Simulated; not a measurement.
**ZnNi: freezing in a mode**

This session takes ZnNi and sets out to freeze in mode 8 at growing amplitude.

Computed with an electronic-structure code (DFT PBE, scalar-relativistic, plane waves, PAW, unless a step's input says otherwise).

5 further runs of the same task are left out: 2 that didn't finish, 3 set aside as unsound or not needed.

### Step 1. Starting point

The structure is tetragonal, space group P4/mmm (No. 123). Conventional cell: a = 2.713 Å, b = 2.713 Å, c = 3.280 Å, α = 90.00°, β = 90.00°, γ = 90.00°. Around Zn (site symmetry 4/mmm) lie 8 Ni at 2.52 Å and 4 Zn at 2.71 Å. Ni (site symmetry 4/mmm) has 8 Zn at 2.52 Å and 4 Ni at 2.71 Å as nearest neighbours.

As a file:

```cif
data_structure
_symmetry_space_group_name_H-M 'P4/mmm'
_symmetry_Int_Tables_number 123
_cell_length_a 2.7134
_cell_length_b 2.7134
_cell_length_c 3.2796
_cell_angle_alpha 90.000
_cell_angle_beta 90.000
_cell_angle_gamma 90.000
_cell_volume 24.15
loop_
_atom_site_label
_atom_site_type_symbol
_atom_site_symmetry_multiplicity
_atom_site_Wyckoff_symbol
_atom_site_fract_x
_atom_site_fract_y
_atom_site_fract_z
_atom_site_occupancy
Zn1 Zn 1 d 0.50000 0.50000 0.50000 1
Ni1 Ni 1 a 0.00000 0.00000 0.00000 1
```

It is built from the cell relaxed beforehand with the same method (12.07 Å³/atom).

### Step 2. Zero of energy

The cell is repeated 2 times, 4 atoms in all. The reference gives a free energy of -18318.5148 eV, pressure 0.02 GPa, largest force 0.000 eV/Å and gap on the mesh none (metal). It was computed beforehand with the settings of the runs below.

### Step 3. The scan: freezing in a mode

Mode 8 of the phonon run on this cell, counted from the lowest, is frozen in: each atom moves by x times its row below, so x is the largest displacement.

```
atom      ux      uy     uz
 Zn1  -0.707  -0.707  0.000
 Zn2   0.707   0.707  0.000
 Ni3   0.000   0.000  0.000
 Ni4   0.000   0.000  0.000
```

### Step 4. x = -0.300 Å

The input, input.yaml:

```yaml
crystal:
  lattice:
    - [2.7134434822, 2.7134434822, 0.0]
    - [2.7134434822, -2.7134434822, 0.0]
    - [-2.7134434822, 0.0, -3.2795750529]
  atoms:
    - { symbol: Zn, position: [0.3281781658, 0.75, 0.5] }
    - { symbol: Zn, position: [0.6718218342, 0.25, 0.5] }
    - { symbol: Ni, position: [0.0, 0.0, 0.0] }
    - { symbol: Ni, position: [0.5, 0.5, 0.0] }
basis:
  ecutwfc: 420
kpoints:
  mp_grid: { grid: [18, 18, 18] }
hamiltonian:
  xc: pbe
scf:
  occupations: { method: gaussian, width: 0.15 }
output:
  forces: true
  stress: true
  eigenvalues: true
  write_density: true
  write_potential: true
  elf: true
  volumetric_format: npy
```

Command:

```console
$ dft run input.yaml --threads 2 --pin off --max-ram 5120MiB --backend cpu --events-out ev --progress --plain --runs-dir out
```

The log of the run (excerpt; [...] marks lines left out):

```text
Warning: RAYON_NUM_THREADS=2 ignored (pool sized by the plan → 2); use --threads N
[...]
Pseudopotentials: kind: paw
Pseudopotential: Zn, paw, valence charge 12, recommended cutoff 420 eV (normal), Zn.paw
Pseudopotential: Ni, paw, valence charge 18, recommended cutoff 420 eV (normal), Ni.paw
Functional definition: PBE
[...]
Crystal: 4 atoms, lattice volume = 48.294 Å³
Basis set: ecut = 420 eV, 927 PW (Γ), exchange–correlation on 54×54×60 points (8 copies of the dense FFT grid, shifted against one another)
Bands: 36, of which v1, the nominal top of the filled ones, is band 30 counted from 1 (29 counted from 0)
Symmetry: 8 space group operations
Space group: Imma (ITA 74), of the structure as read, at distance tolerance 3.6e-5 Å
k-points: 865 of 5832
[...]
SCF iter   1: F=—  HF=-18317.545904 eV  |F-HF|=—  |Δ(HF+E_count)|=         —  Δρ=2.67e-3  dr2=9.53e-4  ethr=1.77e-3  ⟨swp⟩=5.5  Hψ=117786  notcnv=0
[...]
SCF iter   7: F=-18317.546560 eV  HF=-18317.546560 eV  |F-HF|=4.94e-8  |Δ(HF+E_count)|=   3.25e-8  Δρ=1.20e-5  dr2=8.40e-8  ethr=1.67e-10  ⟨swp⟩=11.9  Hψ=239431  notcnv=0
[...]
SCF converged after 7 iterations
Free energy (F): -18317.546560 eV
[...]
E sigma→0 (E₀):  -18317.539286 eV
Entropy (-TS):   -0.014549 eV (-3.637 meV/atom)
Fermi energy:    14.963707 eV
[...]
--- Forces (eV/Å), atoms counted from 1 ---
  atom   1  Zn    -2.41612415    -2.41612415     0.00000000
  atom   2  Zn     2.41612415     2.41612415     0.00000000
  atom   3  Ni     0.00000000     0.00000000     0.00000000
  atom   4  Ni     0.00000000     0.00000000     0.00000000
[...]
--- Stress (GPa, compression-positive) ---
        9.859670      -0.196089       0.000000
       -0.196089       9.859670       0.000000
        0.000000       0.000000       9.609246
  P = ⅓ Tr σ = 9.7762 GPa (97.762 kbar)
--- Band table (eV; the first three rows and the last of 865) ---
[...]
```

Run time: 97 s. Hardware: 2 threads of Arm Neoverse N1, shared host; peak memory 1.2 GiB.

Axes a, b and c in the maps are those of this run's conventional cell (a, b, c = 3.837, 6.559, 3.837 Å).

Density in a lattice plane of the grid's cell (edges 6.56 and 3.84 Å, at 0.000 of the third edge), which holds Zn and Ni.

Values in e/Å³, 8 rows by 12 columns:
```
10.86  1.89  0.22  0.14  0.22  1.89 10.86  1.93  0.35  0.30  0.35  1.94
 0.46  0.28  0.18  0.17  0.18  0.28  0.46  0.39  0.67  1.37  0.66  0.39
 0.18  0.19  0.41  0.82  0.41  0.19  0.18  0.30  2.73 27.76  2.77  0.30
 0.14  0.24  1.95 15.88  1.98  0.24  0.14  0.24  1.98 15.88  1.95  0.24
 0.18  0.30  2.77 27.76  2.73  0.30  0.18  0.19  0.41  0.82  0.41  0.19
 0.46  0.39  0.66  1.37  0.67  0.39  0.46  0.28  0.18  0.17  0.18  0.28
10.86  1.94  0.35  0.30  0.35  1.93 10.86  1.89  0.22  0.14  0.22  1.89
60.81  6.59  0.32  0.17  0.32  6.59 60.81  6.59  0.32  0.17  0.32  6.59
```
Columns run along the first of these edges and rows up along the second, over one cell in 12 and 8 even steps from the bottom left corner. Atoms in the plane (fractional): Zn at (0.75, 0.58), Zn at (0.25, 0.42), Ni at (0.00, 0.00), Ni at (0.50, 0.00).

ELF in the same plane.

Ten even steps from ' ' (0.00) to '@' (0.73):
```
##++--::::::--::::::--++##++--::----------::--++
==--::::::::::::::::::--==----::----------::----
::::::::--::::::--::::::::::::----::..::----::::
--------::::::::::------------::..      ..------
------::::......::::--------::::          ::::--
----::::..      ..::::------::::..      ..::::--
----::::          ::::--------::::......::::----
--------..      ..::------------::::::::::------
::::::----::..::----::::::::::::--::::::--::::::
==----::----------::----==--::::::::::::::::::--
##++--::----------::--++##++--::::::--::::::--++
@@##==::::------::::==##@@##==::::------::::==##
```
Columns run along the first of these edges and rows up along the second, over one cell in 24 and 12 even steps from the bottom left corner. Atoms in the plane (fractional): Zn at (0.75, 0.58), Zn at (0.25, 0.42), Ni at (0.00, 0.00), Ni at (0.50, 0.00).

Both are smooth fields of the valence electrons: close to the nuclei they are not physical.

### Step 5. x = 0.225 Å

Edit input.yaml of step 4 so:

```diff
@@ -6,4 +6,4 @@
   atoms:
-    - { symbol: Zn, position: [0.3281781658, 0.75, 0.5] }
-    - { symbol: Zn, position: [0.6718218342, 0.25, 0.5] }
+    - { symbol: Zn, position: [0.1913663757, 0.75, 0.5] }
+    - { symbol: Zn, position: [0.8086336243, 0.25, 0.5] }
     - { symbol: Ni, position: [0.0, 0.0, 0.0] }
@@ -22,5 +22 @@
   eigenvalues: true
-  write_density: true
-  write_potential: true
-  elf: true
-  volumetric_format: npy
```

Command:

```console
$ dft run input.yaml --threads 2 --pin off --max-ram 5120MiB --backend cpu --events-out ev --progress --plain --runs-dir out
```

The log of the run (excerpt; [...] marks lines left out):

```text
[...]
SCF converged after 7 iterations
Free energy (F): -18317.984723 eV
[...]
E sigma→0 (E₀):  -18317.977602 eV
Entropy (-TS):   -0.014241 eV (-3.560 meV/atom)
Fermi energy:    14.974752 eV
[...]
--- Forces (eV/Å), atoms counted from 1 ---
  atom   1  Zn     1.72713171     1.72713171     0.00000000
  atom   2  Zn    -1.72713171    -1.72713171     0.00000000
  atom   3  Ni     0.00000000     0.00000000     0.00000000
  atom   4  Ni     0.00000000     0.00000000    -0.00000000
[...]
--- Stress (GPa, compression-positive) ---
        5.528928       0.163359       0.000000
        0.163359       5.528928       0.000000
        0.000000       0.000000       5.280305
  P = ⅓ Tr σ = 5.4461 GPa (54.461 kbar)
--- Band table (eV; the first three rows and the last of 865) ---
[...]
```

Wall time 71 s (2 threads of Arm Neoverse N1, shared host); peak memory 1.2 GiB.

### Step 6. At x = -0.150 Å

Edit input.yaml of step 5 so:

```diff
@@ -6,4 +6,4 @@
   atoms:
-    - { symbol: Zn, position: [0.1913663757, 0.75, 0.5] }
-    - { symbol: Zn, position: [0.8086336243, 0.25, 0.5] }
+    - { symbol: Zn, position: [0.2890890829, 0.75, 0.5] }
+    - { symbol: Zn, position: [0.7109109171, 0.25, 0.5] }
     - { symbol: Ni, position: [0.0, 0.0, 0.0] }
@@ -22 +22,5 @@
   eigenvalues: true
+  write_density: true
+  write_potential: true
+  elf: true
+  volumetric_format: npy
```

Command:

```console
$ dft run input.yaml --threads 2 --pin off --max-ram 5120MiB --backend cpu --events-out ev --progress --plain --runs-dir out
```

The log of the run (excerpt; [...] marks lines left out):

```text
[...]
SCF converged after 7 iterations
Free energy (F): -18318.284175 eV
[...]
E sigma→0 (E₀):  -18318.277151 eV
Entropy (-TS):   -0.014049 eV (-3.512 meV/atom)
Fermi energy:    14.983015 eV
[...]
--- Forces (eV/Å), atoms counted from 1 ---
  atom   1  Zn    -1.10654512    -1.10654512     0.00000000
  atom   2  Zn     1.10654512     1.10654512     0.00000000
  atom   3  Ni     0.00000000     0.00000000     0.00000000
  atom   4  Ni     0.00000000     0.00000000     0.00000000
[...]
--- Stress (GPa, compression-positive) ---
        2.448075       0.168993       0.000000
        0.168993       2.448075       0.000000
        0.000000       0.000000       2.335548
  P = ⅓ Tr σ = 2.4106 GPa (24.106 kbar)
--- Band table (eV; the first three rows and the last of 865) ---
[...]
```

Run time: 95 s. Hardware: 2 threads of Arm Neoverse N1, shared host; peak memory 1.2 GiB.

Axes a, b and c in the maps are those of this run's conventional cell (a, b, c = 3.837, 6.559, 3.837 Å).

Density in a lattice plane of the grid's cell (edges 6.56 and 3.84 Å, at 0.000 of the third edge), which holds Zn and Ni.

Ten even steps from '0' (0.14 e/Å³) to '9' (60.78 e/Å³):
```
420000000002420000000002
000000000000000000000000
000000000000000000000000
000000000000000000000000
000000000000000002420000
000002520000000002520000
000002420000000000000000
000000000000000000000000
000000000000000000000000
000000000000000000000000
420000000002420000000002
951000000015951000000015
```
Columns run along the first of these edges and rows up along the second, over one cell in 24 and 12 even steps from the bottom left corner. Atoms in the plane (fractional): Zn at (0.75, 0.54), Zn at (0.25, 0.46), Ni at (0.00, 0.00), Ni at (0.50, 0.00).

ELF in the same plane.

Ten even steps from '0' (0.00) to '9' (0.73):
```
753223332235753223332235
432223332223432233333223
222332223322222332223322
333222222233333320002333
333210001233332200000223
332200000223332200000223
332200000223333210001233
333320002333333222222233
222332223322222332223322
432233333223432223332223
753223332235753223332235
974223332247974223332247
```
Columns run along the first of these edges and rows up along the second, over one cell in 24 and 12 even steps from the bottom left corner. Atoms in the plane (fractional): Zn at (0.75, 0.54), Zn at (0.25, 0.46), Ni at (0.00, 0.00), Ni at (0.50, 0.00).

Both are smooth fields of the valence electrons: close to the nuclei they are not physical.

### Step 7. x = 0.075 Å

Edit input.yaml of step 6 so:

```diff
@@ -6,4 +6,4 @@
   atoms:
-    - { symbol: Zn, position: [0.2890890829, 0.75, 0.5] }
-    - { symbol: Zn, position: [0.7109109171, 0.25, 0.5] }
+    - { symbol: Zn, position: [0.2304554586, 0.75, 0.5] }
+    - { symbol: Zn, position: [0.7695445414, 0.25, 0.5] }
     - { symbol: Ni, position: [0.0, 0.0, 0.0] }
@@ -22,5 +22 @@
   eigenvalues: true
-  write_density: true
-  write_potential: true
-  elf: true
-  volumetric_format: npy
```

Command:

```console
$ dft run input.yaml --threads 2 --pin off --max-ram 5120MiB --backend cpu --events-out ev --progress --plain --runs-dir out
```

The log of the run (excerpt; [...] marks lines left out):

```text
[...]
SCF converged after 7 iterations
Free energy (F): -18318.457945 eV
[...]
E sigma→0 (E₀):  -18318.450985 eV
Entropy (-TS):   -0.013921 eV (-3.480 meV/atom)
Fermi energy:    14.988450 eV
[...]
--- Forces (eV/Å), atoms counted from 1 ---
  atom   1  Zn     0.53879813     0.53879813     0.00000000
  atom   2  Zn    -0.53879813    -0.53879813     0.00000000
  atom   3  Ni     0.00000000     0.00000000     0.00000000
  atom   4  Ni     0.00000000     0.00000000     0.00000000
[...]
--- Stress (GPa, compression-positive) ---
        0.605759       0.058698       0.000000
        0.058698       0.605759       0.000000
        0.000000       0.000000       0.631981
  P = ⅓ Tr σ = 0.6145 GPa (6.145 kbar)
--- Band table (eV; the first three rows and the last of 865) ---
[...]
```

Run time: 68 s. Hardware: 2 threads of Arm Neoverse N1, shared host; peak memory 1.2 GiB.

[end of part 1 of 2]
